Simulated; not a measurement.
# YbCu2Si2 (I4/mmm): equation of state, part 2 of 4

Aim: the bulk modulus of YbCu2Si2 (I4/mmm) from energies at several volumes around the relaxed one, with shape and atoms relaxed at each.

DFT PBE, scalar-relativistic, plane waves, PAW. Earlier steps stand in the parts before.

## 3. At 1.020 of the relaxed volume

Contents of input.yaml:

```yaml
crystal:
  lattice:
    - [-2.006016389, 2.006016389, 5.0187995753]
    - [2.006016389, -2.006016389, 5.0187995753]
    - [2.006016389, 2.006016389, -5.0187995753]
  atoms:
    - { symbol: Yb, position: [0.0, 0.0, 0.0] }
    - { symbol: Si, position: [0.6174893229, 0.6174893229, 0.0] }
    - { symbol: Si, position: [0.3825106771, 0.3825106771, 0.0] }
    - { symbol: Cu, position: [0.75, 0.25, 0.5] }
    - { symbol: Cu, position: [0.25, 0.75, 0.5] }
basis:
  ecutwfc: 420
  ecutrho_ratio: 4
kpoints:
  mp_grid: { grid: [14, 14, 14] }
hamiltonian:
  xc: pbe
scf:
  occupations: { method: gaussian, width: 0.05 }
output:
  forces: true
  stress: true
  eigenvalues: true
relax:
  f_tol: 0.01
  max_steps: 40
  cell: { stress_tol: 0.1, fix: [volume] }
```

Started as:

```bash
dft run input.yaml --threads 2 --pin off --max-ram 5120MiB --backend cpu --events-out ev --progress --plain --runs-dir out
```

Output:

```text
Warning: RAYON_NUM_THREADS=2 ignored (pool sized by the plan → 2); use --threads N
basis.fft_grid_basis auto: the FFT boxes are laid along the combinations [[1, 0, 1], [0, 1, 1], [0, 0, 1]] of the cell's own vectors, 4.012, 4.012 and 5.765 Å long. The dense box has 27×27×40 points. Along the cell's own vectors, as sized, it would have 40×40×40, 2.19 times as many. Of the 16 symmetry operations that the crystal satisfies within crystal.symmetry.tolerance (time reversal apart; of a slab, those that keep its plane) the dense box along the cell's own vectors carries 16, and the one as laid loses 12 of those. basis.fft_grid_basis: typed keeps the cell's own vectors: state it where this run's energies or levels are differenced outside the engine with another run's, or held beside a run that keeps those vectors.
Engine: dft, x86_64-unknown-linux-gnu
Pseudopotentials: kind: paw
Pseudopotential: Yb, paw, valence charge 24, recommended cutoff 420 eV (normal), Yb.paw
Pseudopotential: Si, paw, valence charge 4, recommended cutoff 420 eV (normal), Si.paw
Pseudopotential: Cu, paw, valence charge 19, recommended cutoff 420 eV (normal), Cu.paw
Functional definition: PBE
  parameter kappa = 0.804
  parameter beta = 0.06672455060314922
  exchange = pbe_x(kappa = kappa, mu = beta*pi^2/3)
  correlation = pbe_c(beta = beta)
Crystal: 5 atoms, lattice volume = 80.785 Å³
Basis set: ecut = 420 eV, 1605 PW (Γ), FFT grids on a1+a3, a2+a3, a3, exchange–correlation on 54×54×80 points (8 copies of the dense FFT grid, shifted against one another)
Bands: 42, of which v1, the nominal top of the filled ones, is band 35 counted from 1 (34 counted from 0)
Symmetry: 16 space group operations
Space group: I4/mmm (ITA 139), of the structure as read, at distance tolerance 4.3e-5 Å
k-points: 244 of 2744
Non-local potential: Yb, projectors of the file, l = 0: 3, l = 1: 2, l = 2: 2, l = 3: 3
Non-local potential: Si, projectors of the file, l = 0: 2, l = 1: 2, l = 2: 2
Non-local potential: Cu, projectors of the file, l = 0: 3, l = 1: 2, l = 2: 3, l = 3: 1
PAW form: soft (Blöchl's): semilocal exchange-correlation on the pseudo side does not see the compensation charge
PAW one-centre angular grid: Yb, 590 points (default); XC on 64 Gauss nodes
PAW one-centre angular grid: Si, 110 points (default); XC on 64 Gauss nodes
PAW one-centre angular grid: Cu, 590 points (default); XC on 64 Gauss nodes
Initial density: superposition of atomic densities (neutral atoms: chi_scale 0, normalization atom), corrected by the library's trained network
Initial wavefunctions: pseudopotential atomic-orbital guess
Functional: x = pbe(κ = 0.804, μ = 0.2195149727645171), c = pbe(β = 0.06672455060314922)
SCF iter   1: F=—  HF=-28319.448640 eV  |F-HF|=—  |Δ(HF+E_count)|=         —  Δρ=1.42e-2  dr2=1.63e-1  ethr=1.77e-3  ⟨swp⟩=6.2  Hψ=46175  notcnv=0  defer=33
preconditioner: auto → Kerker (q_TF=auto, 2.664 Å⁻¹)  [metal: Δε(μ)=0.006 eV  Ē_g=8.825 eV  σ=0.050 eV  W_gap=0.07  n_scr=32 (ndim 8)  ℏωp=29.8 eV  f_vac=0.000  D(μ)=2.49/eV (n_scr^D=14)]
SCF iter   2: F=—  HF=-28319.438539 eV  |F-HF|=—  |Δ(HF+E_count)|=   1.01e-2  Δρ=5.36e-3  dr2=2.71e-2  ethr=2.32e-4  ⟨swp⟩=2.0  Hψ=16996  notcnv=0  defer=422
SCF iter   3: F=—  HF=-28319.436314 eV  |F-HF|=—  |Δ(HF+E_count)|=   2.23e-3  Δρ=1.97e-3  dr2=4.76e-3  ethr=3.88e-5  ⟨swp⟩=1.7  Hψ=11384  notcnv=0  defer=422
SCF iter   4: F=—  HF=-28319.435763 eV  |F-HF|=—  |Δ(HF+E_count)|=   5.51e-4  Δρ=3.82e-4  dr2=1.60e-4  ethr=6.80e-6  ⟨swp⟩=2.1  Hψ=14037  notcnv=0  defer=422
SCF iter   5: F=—  HF=-28319.435863 eV  |F-HF|=—  |Δ(HF+E_count)|=   1.00e-4  Δρ=3.67e-4  dr2=6.91e-5  ethr=2.28e-7  ⟨swp⟩=2.0  Hψ=17564  notcnv=0  defer=422
SCF iter   6: F=—  HF=-28319.435837 eV  |F-HF|=—  |Δ(HF+E_count)|=   2.66e-5  Δρ=1.16e-4  dr2=1.15e-5  ethr=9.87e-8  ⟨swp⟩=2.0  Hψ=17259  notcnv=0  defer=422
SCF iter   7: F=—  HF=-28319.435832 eV  |F-HF|=—  |Δ(HF+E_count)|=   5.25e-6  Δρ=6.01e-5  dr2=2.62e-6  ethr=1.64e-8  ⟨swp⟩=2.0  Hψ=17716  notcnv=0  defer=422
SCF iter   8: F=—  HF=-28319.435830 eV  |F-HF|=—  |Δ(HF+E_count)|=   1.04e-6  Δρ=1.48e-5  dr2=2.27e-7  ethr=3.75e-9  ⟨swp⟩=2.1  Hψ=16265  notcnv=0  defer=422
SCF iter   9: F=—  HF=-28319.435830 eV  |F-HF|=—  |Δ(HF+E_count)|=   1.89e-7  Δρ=1.54e-5  dr2=1.99e-7  ethr=1.43e-10  ⟨swp⟩=11.2  Hψ=58760  notcnv=0
SCF iter  10: F=-28319.435830 eV  HF=-28319.435830 eV  |F-HF|=2.39e-8  |Δ(HF+E_count)|=   1.47e-8  Δρ=4.10e-6  dr2=1.45e-8  ethr=1.43e-10  ⟨swp⟩=3.6  Hψ=38820  notcnv=0
SCF 1 converged in 10 iterations: F = -28319.435830 eV  dr2 = 1.45e-8
relax step   1: F+E_penalty+E_count = -28319.43583024 eV  Δ(F+E_penalty+E_count) = +0.000e0 eV  max|allowed force component| = 8.611e-3 eV/Å  Δτ_max = 0.0000 Å  P = -1.920 GPa  Ω = 80.785 Å³  fix = [volume]  reactions: volume -1.920 GPa  (10 SCF iters, dr2 threshold 1.00e-7 eV, accepted)
Basis set: ecut = 420 eV, 1589 PW (Γ), FFT grids on a1+a3, a2+a3, a3, exchange–correlation on 54×54×80 points (8 copies of the dense FFT grid, shifted against one another)
Initial density: handed on by an earlier stage of this run
Initial wavefunctions: those handed on with the density
iter 1 solved again at ethr=5.51e-8 eV; its pass at ethr=3.10e-3 eV (dr2=3.86e-5 eV) is discarded
SCF iter   1: F=—  HF=-28319.435952 eV  |F-HF|=—  |Δ(HF+E_count)|=         —  Δρ=2.21e-4  dr2=3.16e-5  ethr=5.51e-8  ⟨swp⟩=3.0  Hψ=55413  notcnv=0
preconditioner: auto → Kerker (q_TF=auto, 2.664 Å⁻¹)  [metal: Δε(μ)=0.009 eV  Ē_g=8.785 eV  σ=0.050 eV  W_gap=0.10  n_scr=32 (ndim 8)  ℏωp=29.8 eV  f_vac=0.000  D(μ)=3.01/eV (n_scr^D=32)]
SCF iter   2: F=—  HF=-28319.435944 eV  |F-HF|=—  |Δ(HF+E_count)|=   7.72e-6  Δρ=9.17e-5  dr2=5.73e-6  ethr=4.52e-8  ⟨swp⟩=1.0  Hψ=10248  notcnv=0
SCF iter   3: F=—  HF=-28319.435944 eV  |F-HF|=—  |Δ(HF+E_count)|=   4.48e-7  Δρ=2.38e-5  dr2=5.37e-7  ethr=8.19e-9  ⟨swp⟩=1.1  Hψ=10350  notcnv=0
SCF iter   4: F=—  HF=-28319.435944 eV  |F-HF|=—  |Δ(HF+E_count)|=   3.59e-8  Δρ=1.37e-5  dr2=1.40e-7  ethr=7.67e-10  ⟨swp⟩=2.0  Hψ=18526  notcnv=0
iter 5 did not close the SCF: its close was put off for the readings that it lacked (scf_convergence_deferred on its scf_iter line)
SCF iter   5: F=-28319.435944 eV  HF=-28319.435944 eV  |F-HF|=2.22e-8  |Δ(HF+E_count)|=   1.04e-8  Δρ=5.36e-6  dr2=2.77e-8  ethr=2.00e-10  ⟨swp⟩=2.0  Hψ=14493  notcnv=0
SCF iter   6: F=-28319.435943 eV  HF=-28319.435944 eV  |F-HF|=2.31e-8  |Δ(HF+E_count)|=   6.42e-9  Δρ=3.29e-6  dr2=9.79e-9  ethr=3.95e-11  ⟨swp⟩=4.0  Hψ=48916  notcnv=0
SCF 2 converged in 6 iterations: F = -28319.435943 eV  dr2 = 9.79e-9
relax step   2: F+E_penalty+E_count = -28319.43594349 eV  Δ(F+E_penalty+E_count) = -1.133e-4 eV  max|allowed force component| = 8.035e-3 eV/Å  Δτ_max = 0.0011 Å  P = -1.903 GPa  Ω = 80.785 Å³  energy of the carried Pulay correction = -1.063e-7 eV  fix = [volume]  reactions: volume -1.903 GPa  (6 SCF iters, dr2 threshold 6.35e-8 eV, accepted)
Initial wavefunctions: pseudopotential atomic-orbital guess (no wavefunctions were taken with the density)
iter 1 solved again at ethr=1.26e-8 eV; its pass at ethr=3.10e-3 eV (dr2=8.82e-6 eV) is discarded
SCF iter   1: F=—  HF=-28319.435930 eV  |F-HF|=—  |Δ(HF+E_count)|=         —  Δρ=7.45e-5  dr2=1.02e-7  ethr=1.26e-8  ⟨swp⟩=4.6  Hψ=85533  notcnv=0
preconditioner: auto → Kerker (q_TF=auto, 2.664 Å⁻¹)  [metal: Δε(μ)=0.010 eV  Ē_g=8.784 eV  σ=0.050 eV  W_gap=0.11  n_scr=32 (ndim 8)  ℏωp=29.8 eV  f_vac=0.000  D(μ)=3.02/eV (n_scr^D=32)]
SCF iter   2: F=—  HF=-28319.435940 eV  |F-HF|=—  |Δ(HF+E_count)|=   1.07e-5  Δρ=3.78e-5  dr2=2.57e-8  ethr=1.46e-10  ⟨swp⟩=2.1  Hψ=17958  notcnv=0
SCF iter   3: F=—  HF=-28319.435945 eV  |F-HF|=—  |Δ(HF+E_count)|=   5.15e-6  Δρ=5.09e-6  dr2=7.39e-9  ethr=3.67e-11  ⟨swp⟩=2.4  Hψ=18220  notcnv=0
SCF iter   4: F=—  HF=-28319.435946 eV  |F-HF|=—  |Δ(HF+E_count)|=   4.02e-8  Δρ=7.56e-7  dr2=5.48e-10  ethr=1.06e-11  ⟨swp⟩=2.1  Hψ=15281  notcnv=0
iter 5 did not close the SCF: its close was put off for the readings that it lacked (scf_convergence_deferred on its scf_iter line)
SCF iter   5: F=-28319.435946 eV  HF=-28319.435946 eV  |F-HF|=1.06e-10  |Δ(HF+E_count)|=  2.18e-11  Δρ=3.89e-7  dr2=1.32e-10  ethr=1.00e-12  ⟨swp⟩=1.7  Hψ=12458  notcnv=0
SCF iter   6: F=-28319.435946 eV  HF=-28319.435946 eV  |F-HF|=9.46e-11  |Δ(HF+E_count)|=  2.18e-10  Δρ=2.74e-7  dr2=8.34e-11  ethr=1.00e-12  ⟨swp⟩=4.3  Hψ=46584  notcnv=0
SCF 3 converged in 6 iterations: F = -28319.435946 eV  dr2 = 8.34e-11
relax step   3: F+E_penalty+E_count = -28319.43594554 eV  Δ(F+E_penalty+E_count) = -2.045e-6 eV  max|allowed force component| = 8.042e-3 eV/Å  Δτ_max = 0.0000 Å  P = -1.903 GPa  Ω = 80.785 Å³  fix = [volume]  reactions: volume -1.903 GPa  stress off target by 3.54e-2 GPa on what of the cell is left free  SCF on the basis re-selected at this cell (its energy is not comparable with the rows above)  (6 SCF iters)
basis re-selected at this cell: Δ(F+E_penalty+E_count) = -2.045e-6 eV, ΔP = -0.000 GPa vs the last step (what re-selecting the basis moved, of the pressure what is left beyond the Pulay correction that the steps carried, after the strain that the cell walked since its last selection, with what the two solves' SCF thresholds leave and, on support functions, any second-order correction that the steps lacked; it is no measure of the basis error at this ecutwfc). This SCF's stress stands 3.54e-2 GPa from its target on what of the cell is left free (relax.cell.stress_tol is 1.00e-1 GPa) and its largest allowed force component is 8.04e-3 eV/Å (relax.f_tol is 1.00e-2 eV/Å): within both
SCF converged after 6 iterations
Free energy (F): -28319.435946 eV
Harris-Foulkes:  -28319.435946 eV  (|F-HF|=9.46e-11)
Internal energy: -28319.432174 eV  (E = F + TS)
E sigma→0 (E₀):  -28319.434060 eV
Entropy (-TS):   -0.003772 eV (-0.754 meV/atom)
Fermi energy:    13.210055 eV
--- Per-component energies (eV) ---
  E_band       = -747.810445
  E_kinetic    = 1041.259765
  E_local      = -16197.173989  (includes V_loc(G=0)·N_el)
  E_nonlocal   = 1362.120139
  E_hartree    = 7175.781290
  E_xc         = -457.895368
  E_vxc        = -534.850377  (∫ρ·V_xc dr)
  E_paw        = -11692.842429  (= ΣΔE_a)
  E_vpaw       = -770.729497  (= ΣTr[D̂ρ^β])
  E_aug_tail   = 0.000646  (compensation charges beyond the density's cutoff)
  E_ewald      = -9550.682227
  E_smearing   = -0.003772  (= −TS)
  E_closure    = -0.000000  (closes the sum)
  Σ components = -28319.435946   (vs F -28319.435946, Δ=0.00e0)
--- Forces (eV/Å), atoms counted from 1 ---
  atom   1  Yb     0.00000000     0.00000000     0.00000000
  atom   2  Si     0.00000000    -0.00000000     0.00804188
  atom   3  Si     0.00000000    -0.00000000    -0.00804188
  atom   4  Cu     0.00000000     0.00000000     0.00000000
  atom   5  Cu     0.00000000     0.00000000     0.00000000
  max |Σ_I F_I| component: 2.78e-17 eV/Å
--- Stress (GPa, compression-positive) ---
       -1.885306       0.000000       0.000000
        0.000000      -1.885306      -0.000000
        0.000000       0.000000      -1.938351
  P = ⅓ Tr σ = -1.9030 GPa (-19.030 kbar)
--- Band table (eV; the first three rows and the last of 244) ---
  k-point 0: bands = ["-99.9817", "-99.9798", "-57.3608", "-57.3583", "-57.3393", "-57.3393", "-57.3250", "-57.3250", "-37.9797", "-10.2975", "-10.2597", "-10.2597", "2.2639", "6.4809", "7.3544", "9.0293", "9.0293", "9.1791", "9.7537", "9.9305", "9.9305", "10.0418", "10.2948", "10.3328", "10.7395", "11.8835", "11.8835", "12.7308", "12.7308", "12.8587", "12.8748", "12.9484", "12.9484", "12.9580", "13.3378", "14.3120", "14.3120", "15.9664", "16.8742", "16.9475", "17.1920", "18.7009"]
  k-point 1: bands = ["-99.9817", "-99.9799", "-57.3607", "-57.3583", "-57.3394", "-57.3386", "-57.3258", "-57.3249", "-37.9795", "-10.2964", "-10.2650", "-10.2639", "2.3556", "6.4680", "7.4275", "8.9454", "9.0526", "9.2167", "9.6408", "9.8964", "10.0304", "10.0877", "10.2832", "10.3068", "10.5937", "11.7366", "11.8348", "12.6542", "12.6962", "12.8812", "12.8869", "12.9465", "12.9475", "12.9596", "13.0483", "13.8423", "14.8357", "16.4165", "16.9263", "17.0640", "17.7688", "18.6484"]
  k-point 2: bands = ["-99.9815", "-99.9800", "-57.3606", "-57.3585", "-57.3396", "-57.3364", "-57.3279", "-57.3248", "-37.9790", "-10.2934", "-10.2793", "-10.2754", "2.6187", "6.4380", "7.6146", "8.7567", "9.1212", "9.2890", "9.5299", "9.6966", "10.0112", "10.2354", "10.2361", "10.2742", "10.3113", "11.5453", "11.6985", "12.2950", "12.5443", "12.8919", "12.8923", "12.9170", "12.9418", "12.9455", "12.9619", "13.2477", "15.8063", "16.9746", "17.1411", "17.5295", "18.4167", "19.3038"]
  k-point 243: bands = ["-99.9817", "-99.9798", "-57.3608", "-57.3582", "-57.3393", "-57.3393", "-57.3250", "-57.3250", "-37.9796", "-10.3060", "-10.2599", "-10.2599", "3.5330", "3.8018", "8.2696", "9.0580", "9.0580", "9.1902", "9.4378", "9.8141", "9.8276", "9.8276", "10.3349", "10.7395", "11.6083", "11.6083", "12.8506", "12.8708", "12.8708", "12.8791", "12.8811", "12.8991", "13.0657", "13.0657", "13.3517", "15.4130", "15.7811", "15.7811", "16.3247", "17.1373", "17.9899", "17.9899"]
--- Relaxed structure (2 steps of the walk, 2 accepted, 1 SCFs on fresh bases) ---
  F+E_penalty+E_count = -28319.43594554 eV   max|allowed force component| = 8.042e-3 eV/Å   (the final SCF, on the basis selected at the relaxed cell)
  cell:  # Å, volume = 80.7846 Å³
    - [-2.0073243765558018, 2.0073243765558018, 5.012261131669599]
    - [2.0073243765558018, -2.0073243765558018, 5.012261131669599]
    - [2.0073243765558018, 2.0073243765558018, -5.012261131669599]
  atoms:
    - { symbol: Yb, position: [4.3205637372785276e-21, 4.320563737278582e-21, 4.050324313119883e-35] }
    - { symbol: Si, position: [0.6175945117215209, 0.6175945117215209, -2.126077007209414e-36] }
    - { symbol: Si, position: [0.38240548827847914, 0.38240548827847914, -7.173014427241814e-36] }
    - { symbol: Cu, position: [0.75, 0.25, 0.5] }
    - { symbol: Cu, position: [0.25, 0.75, 0.5] }
```

It took 22 s on 2 threads of AMD EPYC 9R45 (Zen 5), shared host; peak memory 0.92 GiB.

Step by step:

```tsv
step	energy from step 1 (meV/atom)	largest force component (eV/Å)	pressure (GPa)	volume (Å³/atom)
1	0.0	0.009	-1.92	16.157
2	0.0	0.008	-1.90	16.157
3	0.0	0.008	-1.90	16.157
```

Step 1 is the start. Step 3 repeats the geometry before it on a plane-wave basis chosen anew for the final cell, which leaves the energy as it was. The run keeps the 16 symmetry operations that it found, so it can't reach a distortion that breaks them.

Read off: volume 16.157 Å³/atom, pressure -1.90 GPa, metallic.

[end of part 2 of 4]
